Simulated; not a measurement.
**An interface of SiNi on Si**

Aim: for Si, relax bulk SiNi, strain SiNi to the base's plane, then build the interface, and read its line-up and energy.

Program: an electronic-structure code. Level of theory: DFT LDA, scalar-relativistic, plane waves, PAW. These are calculated values, not measurements.

**1. Starting point**

It takes space group Fd-3m (No. 227, cubic). Conventional cell: a = 5.402 Å, b = 5.402 Å, c = 5.402 Å, α = 90.00°, β = 90.00°, γ = 90.00°. Si (site symmetry -43m) has 4 Si at 2.34 Å as nearest neighbours.

Coordinates:

```cif
data_structure
_symmetry_space_group_name_H-M 'P 1'
_symmetry_Int_Tables_number 1
_cell_length_a 3.8198
_cell_length_b 3.8198
_cell_length_c 3.8198
_cell_angle_alpha 60.000
_cell_angle_beta 60.000
_cell_angle_gamma 60.000
_cell_volume 39.41
loop_
_atom_site_label
_atom_site_type_symbol
_atom_site_fract_x
_atom_site_fract_y
_atom_site_fract_z
_atom_site_occupancy
Si1 Si 0.75000 0.75000 0.75000 1
Si2 Si 0.50000 0.50000 0.50000 1
```

It goes back to an entry of the Materials Project.

This cell was relaxed beforehand with the same method: volume 19.70 Å³/atom, gap on the mesh 0.44 eV.

**2. The film's bulk: SiNi**

Symmetry: Pnma, No. 62, orthorhombic system. The conventional cell has a = 5.142 Å, b = 3.321 Å, c = 5.570 Å, α = 90.00°, β = 90.00°, γ = 90.00°. Si (site symmetry m) is surrounded by 6 Ni at 2.27 to 2.39 Å. Around Ni (site symmetry m) lie 6 Si at 2.27 to 2.39 Å.

**3. Probe: one point at the start (SiNi)**

input.yaml

```yaml
crystal:
  lattice:
    - [5.14153507, 0.0, 0.0]
    - [0.0, 3.32129709, 0.0]
    - [0.0, 0.0, 5.56977526]
  atoms:
    - { symbol: Si, position: [0.82108937, 0.75, 0.58232443] }
    - { symbol: Si, position: [0.17891063, 0.25, 0.41767557] }
    - { symbol: Si, position: [0.32108937, 0.75, 0.91767557] }
    - { symbol: Si, position: [0.67891063, 0.25, 0.08232443] }
    - { symbol: Ni, position: [0.50794985, 0.25, 0.68852056] }
    - { symbol: Ni, position: [0.49205015, 0.75, 0.31147944] }
    - { symbol: Ni, position: [0.00794985, 0.25, 0.81147944] }
    - { symbol: Ni, position: [0.99205015, 0.75, 0.18852056] }
basis:
  ecutwfc: 420
kpoints:
  mp_grid: { grid: [4, 6, 4] }
hamiltonian:
  xc: lda
scf:
  occupations: { method: gaussian, width: 0.1 }
output:
  forces: true
  stress: true
  eigenvalues: true
```

Launch:

```bash
$ dft run input.yaml --threads 8 --pin off --max-ram 20480MiB --backend cpu --events-out ev --progress --plain --runs-dir out
```

The program printed (excerpt; [...] marks lines left out):

```text
Warning: RAYON_NUM_THREADS=8 ignored (pool sized by the plan → 8); use --threads N
[...]
Pseudopotentials: kind: paw
Pseudopotential: Si, paw, valence charge 4, recommended cutoff 420 eV (normal), Si.paw
Pseudopotential: Ni, paw, valence charge 18, recommended cutoff 420 eV (normal), Ni.paw
Functional definition: SPW92
[...]
Crystal: 8 atoms, lattice volume = 95.113 Å³
Basis set: ecut = 420 eV, 1869 PW (Γ)
Bands: 53, of which v1, the nominal top of the filled ones, is band 44 counted from 1 (43 counted from 0)
Symmetry: 8 space group operations
Space group: Pnma (ITA 62), of the structure as read, at distance tolerance 4.6e-5 Å
k-points: 36 of 96
[...]
Entropy (-TS):   -0.005393 eV (-0.674 meV/atom)
Fermi energy:    14.681394 eV
[...]
--- Forces (eV/Å), atoms counted from 1 ---
  atom   1  Si    -0.14210142     0.00000000     0.03783976
  atom   2  Si     0.14210142     0.00000000    -0.03783976
  atom   3  Si    -0.14210142    -0.00000000    -0.03783976
  atom   4  Si     0.14210142     0.00000000     0.03783976
  atom   5  Ni    -0.02223871     0.00000000    -0.02609419
  atom   6  Ni     0.02223871     0.00000000     0.02609419
  atom   7  Ni    -0.02223871     0.00000000     0.02609419
  atom   8  Ni     0.02223871     0.00000000    -0.02609419
[...]
--- Stress (GPa, compression-positive) ---
       -4.774258       0.000000       0.000000
        0.000000      -6.608419       0.000000
        0.000000       0.000000      -6.278898
  P = ⅓ Tr σ = -5.8872 GPa (-58.872 kbar)
--- Band table (eV; the first three rows and the last of 36) ---
[...]
```

Run time: 1.6 s. Hardware: 8 threads of Intel Xeon Platinum 8259CL at 2.50GHz (Skylake/Cascade Lake), shared host; peak memory 0.67 GiB.

From the probe: pressure -5.9 GPa, largest force 0.15 eV/Å, gap on this mesh none (metal). The gap decides the next run's mesh: 8×10×6 points.

[end of part 1 of 4]
